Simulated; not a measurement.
**GaCCl (singlet): correlated methods under varied settings**

What do other methods and options give for GaCCl (singlet) at this geometry, and how long do they take?

Program: an electronic-structure code, Gaussian basis. Level of theory: the settings change from run to run. These are calculated values, not measurements.

15 further runs of the same task are left out: 2 for a known fault of the program, 7 that didn't finish, 6 set aside as unsound or not needed.

## 1. The system

The geometry is a PBE0/def2-TZVP stationary point (not a proven minimum). No spin-orbit coupling is included. The filled d shell of Ga may be among the frozen orbitals whatever the setting's name suggests; the logs give the count.

3 atoms, charge 0, spin multiplicity 1.

Atoms are counted from 1 here; the program's logs count them from 0.

Bond lengths: C1–Ga2 1.918 Å, Ga2–Cl3 2.123 Å. Angles: C1–Ga2–Cl3 180.0°.

As a file:

```xyz
3
CClGa
C     0.0000    0.0000   -1.9862
Ga    0.0000    0.0000   -0.0682
Cl    0.0000    0.0000    2.0545
```

## 2. BCCD/cc-pVDZ

Contents of in.yaml:

```yaml
crystal:
  periodic: [false, false, false]
  atoms:
    - {symbol: C, position_ang: [0.000000, 0.000000, -1.986233]}
    - {symbol: Ga, position_ang: [0.000000, 0.000000, -0.068233]}
    - {symbol: Cl, position_ang: [0.000000, 0.000000, 2.054467]}
basis:
  gaussian: {orbitals: cc-pVDZ}
magnetization: {spin_polarized: false}
hamiltonian: {xc: {name: r2SCAN}}
correlation: {method: bccd, electrons: valence}
```

Command:

```bash
$ dft run in.yaml --threads 1 --pin off --events-out ev --progress --plain --max-ram 2393MiB
```

Output, shortened:

```text
Functional definition: r2SCAN
  name "r2SCAN"
  cite "Furness, Kaplan, Ning, Perdew & Sun, J. Phys. Chem. Lett. 11, 8208 (2020) doi:10.1021/acs.jpclett.0c02405"
  cite "Furness, Kaplan, Ning, Perdew & Sun, J. Phys. Chem. Lett. 11, 9248 (2020) doi:10.1021/acs.jpclett.0c03077"
  parent r2scan
[...]
653 factors; integrals over basis functions are off by at most 5.0e-4 eV
[...]
mean field -65929.90375025 eV, -2422.8792739280 hartree, gradient 8.2e-7 eV, S^2 0.000000; 2 other end points of the search recorded, 0 dependent functions left out; unrestricted orbitals would lower it
unrestricted determinant -65864.14587246 eV, -2420.4627164912 hartree, S^2 1.0094
15 core orbitals not correlated: weight in the atoms' cores, before any rotation towards them, 1.000 or more for the frozen orbitals, at most 0.000 for the correlated occupied ones
reference -65862.05891990 eV, -2420.3860223995 hartree; 12, 12 occupied and 32, 32 virtual orbitals, 653 factors
second order -9.16042421 eV of doubles, -0.62078323 eV of singles
cycle   1  -9.58634070 eV  change    1.7e-1 eV  update   1.3e-1
[...]
cycle  15  -10.10731764 eV  change   -3.0e-6 eV  update   1.4e-5
Total energy: -65872.16623754 eV, -2420.7574594717 hartree
```

Run time: 5.5 s. Hardware: 1 thread of Intel Xeon Platinum 8488C, shared host.

From the report: correlation -10.1073 eV; largest double amplitude 0.11.

## 3. CISD/cc-pVDZ

Edit in.yaml of step 2 so:

```diff
@@ -8,4 +8,3 @@
   gaussian: {orbitals: cc-pVDZ}
-magnetization: {spin_polarized: false}
-hamiltonian: {xc: {name: r2SCAN}}
-correlation: {method: bccd, electrons: valence}
+correlation: {active_space: {ras: {orbitals: [7, 0, 32], electrons: 14, max_holes: 2, max_particles: 2}, fixed_orbitals: true}}
+scf: {lower_state_search: light}
```

Launched as before.

Output:

```text
Functional definition: HF
  name "HF"
  cite "Fock, Z. Phys. 61, 126 (1930) doi:10.1007/BF01340294"
  parent pbe
  exchange = exact_x
  correlation = 0
653 factors; integrals over basis functions are off by at most 5.0e-4 eV
mean field evaluation 1: about -65862.0184 eV, gradient 1.4e1 eV
mean field evaluation 2: about -65862.0908 eV, gradient 1.4e1 eV
mean field evaluation 4: about -65862.8425 eV, gradient 1.5e0 eV
mean field evaluation 8: about -65862.8686 eV, gradient 3.8e-1 eV
mean field evaluation 16: about -65862.8728 eV, gradient 2.9e-6 eV
mean field evaluation 32: about -65836.9365 eV, gradient 4.3e1 eV
mean field evaluation 64: about -65862.8728 eV, gradient 2.5e-6 eV
mean field -65862.87282220 eV, -2420.4159327571 hartree, gradient 2.9e-6 eV, S^2 0.000000; 6 other end points of the search recorded, 0 dependent functions left out
reference -65862.87282220 eV, -2420.4159327571 hartree; 27, 27 occupied and 32, 32 virtual orbitals, 653 factors
state -65870.64959873 eV, -2420.7017240233 hartree
Total energy: -65870.64959873 eV, -2420.7017240233 hartree
```

Run time: 4.1 s. Hardware: 1 thread of Intel Xeon Platinum 8488C, shared host.

From the report: 19,061 determinants.

## 4. CCSD(T)/6-31G*

Contents of in.yaml:

```yaml
crystal:
  periodic: [false, false, false]
  atoms:
    - {symbol: C, position_ang: [0.000000, 0.000000, -1.986233]}
    - {symbol: Ga, position_ang: [0.000000, 0.000000, -0.068233]}
    - {symbol: Cl, position_ang: [0.000000, 0.000000, 2.054467]}
basis:
  gaussian: {orbitals: "6-31G*"}
magnetization: {spin_polarized: true, initial_magnetization: 0}
hamiltonian: {xc: {name: PBE}}
correlation: {method: ccsd_t, electrons: outside_noble_gas}
```

Same command.

Output, shortened:

```text
Functional definition: PBE
  name "PBE"
  cite "Perdew, Burke & Ernzerhof, Phys. Rev. Lett. 77, 3865 (1996) doi:10.1103/PhysRevLett.77.3865"
  parent pbe
[...]
617 factors; integrals over basis functions are off by at most 5.3e-4 eV
[...]
mean field -65911.29841417 eV, -2422.1955404379 hartree, gradient 1.1e-6 eV, S^2 1.002381; 12 other end points of the search recorded, 0 dependent functions left out
20 core orbitals not correlated: weight in the atoms' cores, before any rotation towards them, 0.969 or more for the frozen orbitals, at most 0.023 for the correlated occupied ones
reference -65855.24667502 eV, -2420.1356770177 hartree; 7, 7 occupied and 42, 42 virtual orbitals, 617 factors
second order -7.94086160 eV of doubles, -0.52241471 eV of singles
cycle   1  -8.35092934 eV  change    9.1e-2 eV  update   1.2e-1
[...]
cycle  14  -8.82943800 eV  change    3.1e-6 eV  update   1.4e-5
perturbative correction -0.47914859 eV, -0.0176083858 hartree
WARN: the results are in doubt because among natural orbitals full CI differs from the method by +0.712 eV
Total energy: -65864.55526161 eV, -2420.4777612653 hartree
In doubt: among natural orbitals full CI differs from the method by +0.712 eV
```

It took 16 s on 1 thread of Intel Xeon Platinum 8488C, shared host.

From the report: ⟨S²⟩ of the determinant 1.002 (pure singlet: 0.00); correlation -9.3086 eV; T1 0.022; largest double amplitude 0.11. The determinant is far from a pure spin state, so its energy mixes those of several spin states (harmless only where they are near-degenerate, as at dissociation). The orbitals are Kohn-Sham ones, so correlation energy and T1 don't compare with those on Hartree-Fock orbitals. The program marks this result as in doubt; its last lines say why.

## 5. CASCI(6,4)/STO-3G

Contents of in.yaml:

```yaml
crystal:
  periodic: [false, false, false]
  atoms:
    - {symbol: C, position_ang: [0.000000, 0.000000, -1.986233]}
    - {symbol: Ga, position_ang: [0.000000, 0.000000, -0.068233]}
    - {symbol: Cl, position_ang: [0.000000, 0.000000, 2.054467]}
basis:
  gaussian: {orbitals: STO-3G}
correlation: {active_space: {window: {electrons: 6, orbitals: 4}, fixed_orbitals: true}}
```

The command is unchanged.

Output:

```text
Functional definition: HF
  name "HF"
  cite "Fock, Z. Phys. 61, 126 (1930) doi:10.1007/BF01340294"
  parent pbe
  exchange = exact_x
  correlation = 0
339 factors; integrals over basis functions are off by at most 3.4e-5 eV
mean field evaluation 1: about -65104.8186 eV, gradient 2.6e1 eV
mean field evaluation 2: about -65104.8396 eV, gradient 2.6e1 eV
mean field evaluation 4: about -65107.3910 eV, gradient 5.0e0 eV
mean field evaluation 8: about -65107.7147 eV, gradient 1.6e-1 eV
mean field evaluation 16: about -65095.7967 eV, gradient 1.6e1 eV
mean field evaluation 32: about -65103.0320 eV, gradient 2.5e-2 eV
mean field evaluation 64: about -65107.4695 eV, gradient 5.0e0 eV
mean field -65107.71378242 eV, -2392.6643499103 hartree, gradient 1.9e-6 eV, S^2 0.000000; 7 other end points of the search recorded, 0 dependent functions left out
reference -65107.71378242 eV, -2392.6643499103 hartree; 27, 27 occupied and 5, 5 virtual orbitals, 339 factors
state -65107.80053785 eV, -2392.6675381137 hartree
Total energy: -65107.80053785 eV, -2392.6675381137 hartree
```

Run time: 1.1 s. Hardware: 1 thread of Intel Xeon Platinum 8488C, shared host.

From the report: 8 determinants; active occupations 2.00, 1.99, 1.98, 0.03.

## 6. CCSD(T) on UHF/6-31G

Edit in.yaml of step 5 so:

```diff
@@ -7,3 +7,5 @@
 basis:
-  gaussian: {orbitals: STO-3G}
-correlation: {active_space: {window: {electrons: 6, orbitals: 4}, fixed_orbitals: true}}
+  gaussian: {orbitals: 6-31G}
+magnetization: {spin_polarized: true, initial_magnetization: 0}
+correlation: {method: ccsd_t, electrons: outside_noble_gas}
+output: {forces: true}
```

Same command.

Output, shortened:

```text
Functional definition: HF
  name "HF"
  cite "Fock, Z. Phys. 61, 126 (1930) doi:10.1007/BF01340294"
  parent pbe
[...]
520 factors; integrals over basis functions are off by at most 3.3e-4 eV
[...]
mean field -65854.33897496 eV, -2420.1023196555 hartree, gradient 3.4e-6 eV, S^2 1.000106; 30 other end points of the search recorded, 0 dependent functions left out
determinant -65854.33897496 eV, -2420.1023196555 hartree, with singles and doubles -65858.67785359 eV, -2420.2617705041 hartree
determinant -65853.27144456 eV, -2420.0630886371 hartree, with singles and doubles -65857.99698138 eV, -2420.2367489121 hartree
determinant -65852.59556457 eV, -2420.0382505055 hartree, with singles and doubles -65857.04218670 eV, -2420.2016608548 hartree
determinant -65852.38539387 eV, -2420.0305268747 hartree, with singles and doubles -65857.05309840 eV, -2420.2020618524 hartree
[...]
reference -65854.33897496 eV, -2420.1023196555 hartree; 7, 7 occupied and 24, 24 virtual orbitals, 520 factors
second order -3.58207297 eV of doubles, -0.00000000 eV of singles
cycle   1  -4.34230211 eV  change   -7.2e-2 eV  update   2.0e-2
[...]
cycle  25  -4.43426796 eV  change    6.3e-8 eV  update   8.3e-8
perturbative correction -0.29158219 eV, -0.0107154479 hartree
WARN: the results are in doubt because among natural orbitals full CI differs from the method by +0.773 eV
[...]
Total energy: -65859.06482511 eV, -2420.2759914452 hartree
Atom 0 at     0.000000     0.000000    -1.986233 Å, force     0.000000     0.000000    -1.432018 eV/Å
Atom 1 at     0.000000     0.000000    -0.068233 Å, force    -0.000000    -0.000000    -0.650404 eV/Å
Atom 2 at     0.000000     0.000000     2.054467 Å, force    -0.000000    -0.000000     2.082422 eV/Å
Dipole moment:     0.000000     0.000000     0.064514 e Å
In doubt: among natural orbitals full CI differs from the method by +0.773 eV
```

Wall time 35 s (1 thread of Intel Xeon Platinum 8488C, shared host).

From the report: ⟨S²⟩ of the determinant 1.000 (pure singlet: 0.00); correlation -4.7259 eV; T1 0.030; largest double amplitude 0.17. The determinant is far from a pure spin state, so its energy mixes those of several spin states (harmless only where they are near-degenerate, as at dissociation). Mind the lines of doubt at the end of the log.

## 7. CCSDT(Q)/B/6-31G

Contents of in.yaml:

```yaml
crystal:
  periodic: [false, false, false]
  atoms:
    - {symbol: C, position_ang: [0.000000, 0.000000, -1.986233]}
    - {symbol: Ga, position_ang: [0.000000, 0.000000, -0.068233]}
    - {symbol: Cl, position_ang: [0.000000, 0.000000, 2.054467]}
basis:
  gaussian: {orbitals: 6-31G}
magnetization: {spin_polarized: false}
hamiltonian: {xc: {name: PBE0}, pseudopotentials: {relativity: none}}
correlation: {method: ccsdt_q_b, electrons: outside_noble_gas}
accuracy: high
```

The command is unchanged.

Output, shortened:

```text
Functional definition: PBE0
  name "PBE0"
  cite "Adamo & Barone, J. Chem. Phys. 110, 6158 (1999) doi:10.1063/1.478522"
  cite "Perdew, Burke & Ernzerhof, Phys. Rev. Lett. 77, 3865 (1996) doi:10.1103/PhysRevLett.77.3865"
  parent pbe
[...]
919 factors; integrals over basis functions are off by at most 6.6e-9 eV
[...]
mean field -65909.55753082 eV, -2422.1315641552 hartree, gradient 1.2e-8 eV, S^2 0.000000; 0 other end points of the search recorded, 0 dependent functions left out; unrestricted orbitals would lower it
[...]
unrestricted determinant -65854.33937650 eV, -2420.1023344120 hartree, S^2 1.0001
20 core orbitals not correlated: weight in the atoms' cores, before any rotation towards them, 0.933 or more for the frozen orbitals, at most 0.059 for the correlated occupied ones
reference -65852.74662160 eV, -2420.0438017491 hartree; 7, 7 occupied and 24, 24 virtual orbitals, 919 factors
second order -4.49341635 eV of doubles, -0.28206843 eV of singles
cycle   1  -4.65587825 eV  change    1.0e-1 eV  update   1.4e-1
[...]
cycle  53  -5.40099032 eV  change   9.3e-10 eV  update  4.2e-10
perturbative correction -0.06714946 eV, -0.0024676970 hartree
Total energy: -65858.21476139 eV, -2420.2447521796 hartree
```

Run time: 15 s. Hardware: 1 thread of Intel Xeon Platinum 8488C, shared host; peak memory 0.28 GiB.

From the report: correlation -5.4681 eV; T1 0.014; largest double amplitude 0.38. The orbitals are Kohn-Sham ones, so correlation energy and T1 don't compare with those on Hartree-Fock orbitals.

## 8. CCSD on RHF/cc-pVDZ

Contents of in.yaml:

```yaml
crystal:
  periodic: [false, false, false]
  atoms:
    - {symbol: C, position_ang: [0.000000, 0.000000, -1.986233]}
    - {symbol: Ga, position_ang: [0.000000, 0.000000, -0.068233]}
    - {symbol: Cl, position_ang: [0.000000, 0.000000, 2.054467]}
basis:
  gaussian: {orbitals: cc-pVDZ, point_charges: [{charge: 0.50, position_ang: [3.752, 0.563, 0.097]}]}
magnetization: {spin_polarized: false}
hamiltonian: {pseudopotentials: {relativity: scalar}}
correlation: {method: ccsd, electrons: outside_noble_gas}
accuracy: high
output: {forces: true}
```

Launched as before.

Output, shortened:

```text
Functional definition: HF
  name "HF"
  cite "Fock, Z. Phys. 61, 126 (1930) doi:10.1007/BF01340294"
  parent pbe
[...]
1207 factors; integrals over basis functions are off by at most 8.1e-9 eV
[...]
mean field -66306.24092995 eV, -2436.7094101915 hartree, gradient 2.8e-8 eV, S^2 0.000000; 9 other end points of the search recorded, 0 dependent functions left out; unrestricted orbitals would lower it
[...]
determinant -66306.24092995 eV, -2436.7094101915 hartree, with singles and doubles -66315.13448455 eV, -2437.0362422947 hartree
determinant -66306.05395283 eV, -2436.7025389088 hartree, with singles and doubles -66314.93667216 eV, -2437.0289728235 hartree
determinant -66306.24092995 eV, -2436.7094101915 hartree, with singles and doubles -66315.13857728 eV, -2437.0363926996 hartree
determinant -66306.05395283 eV, -2436.7025389088 hartree, with singles and doubles -66314.94410949 eV, -2437.0292461404 hartree
unrestricted determinant -66307.42052201 eV, -2436.7527593999 hartree, S^2 1.0230
20 core orbitals not correlated: weight in the atoms' cores, before any rotation towards them, 0.971 or more for the frozen orbitals, at most 0.027 for the correlated occupied ones
reference -66306.24092995 eV, -2436.7094101915 hartree; 7, 7 occupied and 32, 32 virtual orbitals, 1207 factors
second order -7.86943876 eV of doubles, -0.00000000 eV of singles
cycle   1  -8.89765494 eV  change   -7.6e-6 eV  update   5.8e-6
[...]
cycle  20  -8.89765525 eV  change  -3.4e-10 eV  update  5.4e-10
[...]
Total energy: -66315.13858521 eV, -2437.0363929909 hartree
Relativity: scalar
Atom 0 at     0.000000     0.000000    -1.986233 Å, force     0.085385     0.012812    -0.643700 eV/Å
Atom 1 at     0.000000     0.000000    -0.068233 Å, force    -0.060946    -0.009145     0.238672 eV/Å
Atom 2 at     0.000000     0.000000     2.054467 Å, force     0.000385     0.000058     0.449550 eV/Å
Dipole moment:    -0.197186    -0.029588     0.192571 e Å
```

Wall time 27 s (1 thread of Intel Xeon Platinum 8488C, shared host).

From the report: correlation -8.8977 eV; T1 0.025; largest double amplitude 0.09.

## 9. BCCD on UHF/6-31G

Contents of in.yaml:

```yaml
crystal:
  periodic: [false, false, false]
  atoms:
    - {symbol: C, position_ang: [0.000000, 0.000000, -1.986233]}
    - {symbol: Ga, position_ang: [0.000000, 0.000000, -0.068233]}
    - {symbol: Cl, position_ang: [0.000000, 0.000000, 2.054467]}
basis:
  gaussian: {orbitals: 6-31G, fitting: {mean_field: def2-universal-jkfit}}
magnetization: {spin_polarized: true, initial_magnetization: 0}
correlation: {method: bccd, electrons: outside_noble_gas}
output: {forces: true}
```

Same command.

Output, shortened:

```text
Functional definition: HF
  name "HF"
  cite "Fock, Z. Phys. 61, 126 (1930) doi:10.1007/BF01340294"
  parent pbe
[...]
469 factors; integrals over basis functions are off by at most 1.4e-3 eV
[...]
mean field -65854.33422341 eV, -2420.1021450394 hartree, gradient 3.1e-7 eV, S^2 1.000106; 25 other end points of the search recorded, 0 dependent functions left out
determinant -65854.33422341 eV, -2420.1021450394 hartree, with singles and doubles -65858.67305822 eV, -2420.2615942778 hartree
determinant -65853.39803903 eV, -2420.0677408978 hartree, with singles and doubles -65857.93350971 eV, -2420.2344163714 hartree
determinant -65853.26692540 eV, -2420.0629225608 hartree, with singles and doubles -65857.99246980 eV, -2420.2365831145 hartree
determinant -65853.22043386 eV, -2420.0612140285 hartree, with singles and doubles -65858.01558979 eV, -2420.2374327585 hartree
[...]
20 core orbitals not correlated: weight in the atoms' cores, before any rotation towards them, 0.937 or more for the frozen orbitals, at most 0.052 for the correlated occupied ones
reference -65854.33422341 eV, -2420.1021450394 hartree; 7, 7 occupied and 24, 24 virtual orbitals, 469 factors
second order -3.58202899 eV of doubles, -0.00000000 eV of singles
cycle   1  -4.29276852 eV  change   -2.2e-2 eV  update   2.9e-2
[...]
cycle  25  -4.37715427 eV  change   -4.7e-8 eV  update   8.2e-8
WARN: the results are in doubt because among natural orbitals full CI differs from the method by +0.594 eV
[...]
Total energy: -65858.71137768 eV, -2420.2630024917 hartree
Atom 0 at     0.000000     0.000000    -1.986233 Å, force    -0.000000     0.000000    -1.233499 eV/Å
Atom 1 at     0.000000     0.000000    -0.068233 Å, force     0.000000    -0.000000    -0.702670 eV/Å
Atom 2 at     0.000000     0.000000     2.054467 Å, force    -0.000000     0.000000     1.936169 eV/Å
Dipole moment:    -0.000000    -0.000000     0.077365 e Å
In doubt: among natural orbitals full CI differs from the method by +0.594 eV
```

Run time: 57 s. Hardware: 1 thread of Intel Xeon Platinum 8488C, shared host.

From the report: ⟨S²⟩ of the determinant 1.000 (pure singlet: 0.00); correlation -4.3772 eV; largest double amplitude 0.19. The determinant is far from a pure spin state, so its energy mixes those of several spin states (harmless only where they are near-degenerate, as at dissociation). The program marks this result as in doubt; its last lines say why.

## 10. MP2 on UHF/cc-pVDZ

Contents of in.yaml:

```yaml
crystal:
  periodic: [false, false, false]
  atoms:
    - {symbol: C, position_ang: [0.000000, 0.000000, -1.986233]}
    - {symbol: Ga, position_ang: [0.000000, 0.000000, -0.068233]}
    - {symbol: Cl, position_ang: [0.000000, 0.000000, 2.054467]}
basis:
  gaussian: {orbitals: cc-pVDZ, fitting: {mean_field: def2-universal-jkfit}}
magnetization: {spin_polarized: true, initial_magnetization: 0}
correlation: {method: mp2, electrons: outside_noble_gas}
```

The command is unchanged.

Output, shortened:

```text
Functional definition: HF
  name "HF"
  cite "Fock, Z. Phys. 61, 126 (1930) doi:10.1007/BF01340294"
  parent pbe
[...]
469 factors; integrals over basis functions are off by at most 5.7e-2 eV
[...]
mean field -65864.14246772 eV, -2420.4625913694 hartree, gradient 1.8e-6 eV, S^2 1.009380; 20 other end points of the search recorded, 0 dependent functions left out
20 core orbitals not correlated: weight in the atoms' cores, before any rotation towards them, 0.970 or more for the frozen orbitals, at most 0.025 for the correlated occupied ones
reference -65864.14246772 eV, -2420.4625913694 hartree; 7, 7 occupied and 32, 32 virtual orbitals, 469 factors
second order -7.29762164 eV of doubles, -0.00000000 eV of singles
Total energy: -65871.44008936 eV, -2420.7307740181 hartree
```

Run time: 36 s. Hardware: 1 thread of Intel Xeon Platinum 8488C, shared host.

From the report: ⟨S²⟩ of the determinant 1.009 (pure singlet: 0.00). The determinant is far from a pure spin state, so its energy mixes those of several spin states (harmless only where they are near-degenerate, as at dissociation).

## 11. The runs in one table

 † marks a result that the program doubts.

```
                                                      level         correlated  functions  energy (eV)   time
                          BCCD/cc-pVDZ (on r2SCAN orbitals)            valence         59  -65872.1662  5.5 s
                                               CISD/cc-pVDZ  outside noble gas         59  -65870.6496  4.1 s
                         CCSD(T)/6-31G* (on PBE orbitals) †  outside noble gas         69  -65864.5553   16 s
                                          CASCI(6,4)/STO-3G                            32  -65107.8005  1.1 s
                                     CCSD(T) on UHF/6-31G †  outside noble gas         51  -65859.0648   35 s
                        CCSDT(Q)/B/6-31G (on PBE0 orbitals)  outside noble gas         51  -65858.2148   15 s
CCSD on RHF/cc-pVDZ (beside a point charge, relativity set)  outside noble gas         59  -66315.1386   27 s
                                        BCCD on UHF/6-31G †  outside noble gas         51  -65858.7114   57 s
                                         MP2 on UHF/cc-pVDZ  outside noble gas         59  -65871.4401   36 s
```

## 12. Results

| quantity | value |
| --- | --- |
| runs | 9 |
| quickest | CASCI(6,4)/STO-3G, 1.1 s |
| slowest | BCCD on UHF/6-31G †, 57 s |

Total energies in different bases, with other cores or another treatment of relativity can't be set against each other. BCCD on UHF/6-31G † took 53 times as long as CASCI(6,4)/STO-3G; the jobs differ in more than the method.
